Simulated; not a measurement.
# SiGeP (quartet): correlated methods under varied settings

What do other methods and options give for SiGeP (quartet) at this geometry, and how long do they take?

Method: the settings change from run to run; program: unnamed code, Gaussian basis.

43 further runs of the same task are left out: 35 that didn't finish, 8 set aside as unsound or not needed.

## Step 1: What is computed

The geometry is a PBE0/def2-TZVP stationary point (not a proven minimum). No spin-orbit coupling is included. The filled d shell of Ge may be among the frozen orbitals whatever the setting's name suggests; the logs give the count.

3 atoms, charge 0, spin multiplicity 4.

Atoms are counted from 1 here; the program's logs count them from 0.

Bond lengths: P1–Ge2 2.445 Å, P1–Si3 2.246 Å, Ge2–Si3 2.249 Å. Angles: Ge2–P1–Si3 57.1°, P1–Ge2–Si3 57.0°, P1–Si3–Ge2 65.9°.

## Step 2: CCSD on ROHF/6-31G

Contents of in.yaml:

```yaml
crystal:
  periodic: [false, false, false]
  atoms:
    - {symbol: P, position_ang: [0.000000, 0.880970, 1.404938]}
    - {symbol: Ge, position_ang: [0.000000, 0.123028, -0.920077]}
    - {symbol: Si, position_ang: [0.000000, -1.289765, 0.830256]}
basis:
  gaussian: {orbitals: 6-31G}
magnetization: {spin_polarized: false, initial_magnetization: 3}
correlation: {method: ccsd, electrons: outside_noble_gas}
scf: {lower_state_search: off}
```

On the command line:

```sh
dft run in.yaml --threads 1 --pin off --events-out ev --progress --plain --max-ram 2393MiB
```

Log:

```text
Functional definition: HF
  name "HF"
  cite "Fock, Z. Phys. 61, 126 (1930) doi:10.1007/BF01340294"
  parent pbe
  exchange = exact_x
  correlation = 0
these checks for a lower state are left out or cut short: stability, starts, cluster_reference, orbital_swaps, neighbouring_geometries, increment
530 factors; integrals over basis functions are off by at most 2.1e-4 eV
mean field evaluation 1: about -73592.0969 eV, gradient 9.8e0 eV
mean field evaluation 2: about -73592.1746 eV, gradient 9.9e0 eV
mean field evaluation 4: about -73592.9587 eV, gradient 1.3e0 eV
mean field evaluation 8: about -73593.0116 eV, gradient 4.3e-1 eV
mean field evaluation 16: about -73593.0321 eV, gradient 1.5e-2 eV
mean field -73593.03215162 eV, -2704.4940484232 hartree, gradient 2.1e-6 eV, S^2 3.750000; 0 other end points of the search recorded, 0 dependent functions left out
24 core orbitals not correlated: weight in the atoms' cores, before any rotation towards them, 0.999 or more for the frozen orbitals, at most 0.001 for the correlated occupied ones
reference -73593.03215162 eV, -2704.4940484232 hartree; 8, 5 occupied and 23, 26 virtual orbitals, 530 factors
second order -3.96720658 eV of doubles, -0.14751873 eV of singles
cycle   1  -4.27320381 eV  change   -1.5e-1 eV  update   1.0e-1
cycle   2  -4.49716099 eV  change   -2.2e-1 eV  update   4.2e-2
cycle   3  -4.56426082 eV  change   -6.7e-2 eV  update   2.6e-2
cycle   4  -4.57484196 eV  change   -1.1e-2 eV  update   1.5e-2
cycle   5  -4.57823592 eV  change   -3.4e-3 eV  update   9.9e-3
cycle   6  -4.58113295 eV  change   -2.9e-3 eV  update   7.4e-3
cycle   7  -4.58462739 eV  change   -3.5e-3 eV  update   4.1e-3
cycle   8  -4.58507187 eV  change   -4.4e-4 eV  update   2.0e-3
cycle   9  -4.58516059 eV  change   -8.9e-5 eV  update   1.3e-3
cycle  10  -4.58528138 eV  change   -1.2e-4 eV  update   8.8e-4
cycle  11  -4.58540948 eV  change   -1.3e-4 eV  update   6.8e-4
cycle  12  -4.58553973 eV  change   -1.3e-4 eV  update   4.6e-4
cycle  13  -4.58532986 eV  change    2.1e-4 eV  update   2.6e-4
cycle  14  -4.58531383 eV  change    1.6e-5 eV  update   1.3e-4
cycle  15  -4.58537340 eV  change   -6.0e-5 eV  update   7.4e-5
cycle  16  -4.58537304 eV  change    3.6e-7 eV  update   4.2e-5
cycle  17  -4.58537945 eV  change   -6.4e-6 eV  update   2.6e-5
cycle  18  -4.58536822 eV  change    1.1e-5 eV  update   1.4e-5
Total energy: -73597.61751984 eV, -2704.6625575973 hartree
Checks for a lower state left out: stability, starts, cluster_reference, orbital_swaps, neighbouring_geometries, increment
```

Run time: 4.6 s. Hardware: 1 thread of AMD EPYC, shared host.

From the report: correlation -4.5854 eV; T1 0.050; largest double amplitude 0.10.

## Step 3: NEVPT2(5,7)/STO-3G

Changes to in.yaml since step 2:

```diff
@@ -7,5 +7,4 @@
 basis:
-  gaussian: {orbitals: 6-31G}
+  gaussian: {orbitals: STO-3G, fitting: {mean_field: def2-universal-jkfit}}
 magnetization: {spin_polarized: false, initial_magnetization: 3}
-correlation: {method: ccsd, electrons: outside_noble_gas}
-scf: {lower_state_search: off}
+correlation: {method: sc_nevpt2, electrons: outside_noble_gas, active_space: {window: {electrons: 5, orbitals: 7}}}
```

The command is unchanged.

Log:

```text
Functional definition: HF
  name "HF"
  cite "Fock, Z. Phys. 61, 126 (1930) doi:10.1007/BF01340294"
  parent pbe
  exchange = exact_x
  correlation = 0
522 factors; integrals over basis functions are off by at most 1.6e-2 eV
mean field evaluation 1: about -72764.3928 eV, gradient 1.2e1 eV
mean field evaluation 2: about -72764.5225 eV, gradient 1.2e1 eV
mean field evaluation 4: about -72765.4859 eV, gradient 1.2e0 eV
mean field evaluation 8: about -72765.6498 eV, gradient 4.6e-2 eV
mean field evaluation 16: about -72766.0093 eV, gradient 5.4e-1 eV
mean field evaluation 32: about -72765.7745 eV, gradient 3.4e0 eV
mean field evaluation 64: about -72765.3477 eV, gradient 4.6e0 eV
mean field evaluation 96: about -72763.7414 eV, gradient 6.9e0 eV
mean field evaluation 128: about -72764.5200 eV, gradient 1.2e1 eV
mean field -72766.01847322 eV, -2674.1018563121 hartree, gradient 1.1e-6 eV, S^2 3.750000; 15 other end points of the search recorded, 0 dependent functions left out
reference -72766.01847322 eV, -2674.1018563121 hartree; 32, 29 occupied and 4, 7 virtual orbitals, 522 factors
state -72767.09808116 eV, -2674.1415311719 hartree
state -72767.09808116 eV, -2674.1415311719 hartree; corrected -72768.94029776 eV, -2674.2092313834 hartree
Total energy: -72768.94029776 eV, -2674.2092313834 hartree
```

Run time: 37 s. Hardware: 1 thread of AMD EPYC, shared host.

From the report: 121 determinants; active occupations 1.83, 1.01, 0.99, 0.99, 0.16, 0.02, 0.01.

## Step 4: HF/6-31G

Contents of in.yaml:

```yaml
crystal:
  periodic: [false, false, false]
  atoms:
    - {symbol: P, position_ang: [0.000000, 0.880970, 1.404938]}
    - {symbol: Ge, position_ang: [0.000000, 0.123028, -0.920077]}
    - {symbol: Si, position_ang: [0.000000, -1.289765, 0.830256]}
basis:
  gaussian: {orbitals: 6-31G, fitting: {mean_field: def2-universal-jkfit}}
magnetization: {spin_polarized: true, initial_magnetization: 3}
hamiltonian: {xc: hf}
accuracy: high
output: {orbitals: {seedname: orbitals}}
```

The command is unchanged.

Log:

```text
Functional definition: HF
  name "HF"
  cite "Fock, Z. Phys. 61, 126 (1930) doi:10.1007/BF01340294"
  parent pbe
  exchange = exact_x
  correlation = 0
522 factors; integrals over basis functions are off by at most 2.1e-3 eV
mean field evaluation 1: about -73592.3574 eV, gradient 7.8e0 eV
mean field evaluation 2: about -73592.9377 eV, gradient 5.0e0 eV
mean field evaluation 4: about -73593.1998 eV, gradient 8.7e-1 eV
mean field evaluation 8: about -73593.2689 eV, gradient 6.4e-1 eV
mean field evaluation 16: about -73592.8892 eV, gradient 3.3e0 eV
mean field evaluation 32: about -73592.1480 eV, gradient 3.9e0 eV
mean field evaluation 64: about -73593.0698 eV, gradient 6.0e-1 eV
mean field evaluation 96: about -73592.7720 eV, gradient 2.6e0 eV
mean field evaluation 128: about -73592.8986 eV, gradient 7.4e-1 eV
mean field evaluation 160: about -73592.0706 eV, gradient 7.7e-1 eV
mean field evaluation 192: about -73592.0001 eV, gradient 2.8e0 eV
mean field evaluation 224: about -73593.2172 eV, gradient 5.6e-3 eV
mean field -73593.61791122 eV, -2704.5155746915 hartree, gradient 1.3e-8 eV, S^2 4.107270; 6 other end points of the search recorded, 0 dependent functions left out
reference -73593.61791122 eV, -2704.5155746915 hartree; 32, 29 occupied and 23, 26 virtual orbitals, 522 factors
Total energy: -73593.61791122 eV, -2704.5155746915 hartree
```

Wall time 31 s (1 thread of AMD EPYC, shared host).

From the report: ⟨S²⟩ of the determinant 4.107 (pure quartet: 3.75).

## Step 5: MP2 on UHF/cc-pVDZ

Contents of in.yaml:

```yaml
crystal:
  periodic: [false, false, false]
  atoms:
    - {symbol: P, position_ang: [0.000000, 0.880970, 1.404938]}
    - {symbol: Ge, position_ang: [0.000000, 0.123028, -0.920077]}
    - {symbol: Si, position_ang: [0.000000, -1.289765, 0.830256]}
basis:
  gaussian: {orbitals: cc-pVDZ}
magnetization: {spin_polarized: true, initial_magnetization: 3}
correlation: {method: mp2, electrons: outside_noble_gas}
scf: {lower_state_search: light}
output: {forces: true}
```

The command is unchanged.

Log:

```text
Functional definition: HF
  name "HF"
  cite "Fock, Z. Phys. 61, 126 (1930) doi:10.1007/BF01340294"
  parent pbe
  exchange = exact_x
  correlation = 0
706 factors; integrals over basis functions are off by at most 8.9e-4 eV
mean field evaluation 1: about -73603.2842 eV, gradient 8.0e0 eV
mean field evaluation 2: about -73603.4265 eV, gradient 8.1e0 eV
mean field evaluation 4: about -73604.2682 eV, gradient 1.7e0 eV
mean field evaluation 8: about -73604.4288 eV, gradient 6.5e-1 eV
mean field evaluation 16: about -73604.6544 eV, gradient 1.1e-5 eV
mean field evaluation 32: about -73604.6536 eV, gradient 1.1e-1 eV
mean field evaluation 64: about -73604.2717 eV, gradient 2.3e-1 eV
mean field evaluation 96: about -73604.4666 eV, gradient 9.9e-1 eV
mean field evaluation 128: about -73604.2686 eV, gradient 2.8e-1 eV
mean field evaluation 160: about -73604.2722 eV, gradient 2.1e-1 eV
mean field evaluation 192: about -73604.2795 eV, gradient 3.0e-2 eV
mean field evaluation 224: about -73604.3042 eV, gradient 2.0e-2 eV
mean field evaluation 256: about -73604.3042 eV, gradient 1.4e-5 eV
mean field -73604.65436143 eV, -2704.9211567558 hartree, gradient 5.1e-6 eV, S^2 4.062475; 18 other end points of the search recorded, 0 dependent functions left out
24 core orbitals not correlated: weight in the atoms' cores, before any rotation towards them, 1.000 or more for the frozen orbitals, at most 0.000 for the correlated occupied ones
reference -73604.65436143 eV, -2704.9211567558 hartree; 8, 5 occupied and 31, 34 virtual orbitals, 706 factors
second order -6.26947295 eV of doubles, -0.00000000 eV of singles
the calculation of the forces begins
Total energy: -73610.92383438 eV, -2705.1515556371 hartree
Atom 0 at     0.000000     0.880970     1.404938 Å, force    -0.000000    -0.198015     0.028323 eV/Å
Atom 1 at     0.000000     0.123028    -0.920077 Å, force     0.000000     0.168266    -0.332532 eV/Å
Atom 2 at     0.000000    -1.289765     0.830256 Å, force     0.000000     0.029749     0.304209 eV/Å
Dipole moment:     0.000000    -0.209628    -0.139115 e Å
```

Run time: 60 s. Hardware: 1 thread of AMD EPYC, shared host.

From the report: ⟨S²⟩ of the determinant 4.062 (pure quartet: 3.75).

## Step 6: All runs side by side

| level | correlated | functions | energy (eV) | time |
| --- | --- | --- | --- | --- |
| CCSD on ROHF/6-31G | outside noble gas | 55 | -73597.6175 | 4.6 s |
| NEVPT2(5,7)/STO-3G | outside noble gas | 36 | -72768.9403 | 37 s |
| HF/6-31G |  | 55 | -73593.6179 | 31 s |
| MP2 on UHF/cc-pVDZ | outside noble gas | 63 | -73610.9238 | 60 s |

## Step 7: Summary of results

| quantity | value |
| --- | --- |
| runs | 4 |
| quickest | CCSD on ROHF/6-31G, 4.6 s |
| slowest | MP2 on UHF/cc-pVDZ, 60 s |

In words: Total energies in different bases, with other cores or another treatment of relativity can't be set against each other. MP2 on UHF/cc-pVDZ took 13 times as long as CCSD on ROHF/6-31G; the jobs differ in more than the method.
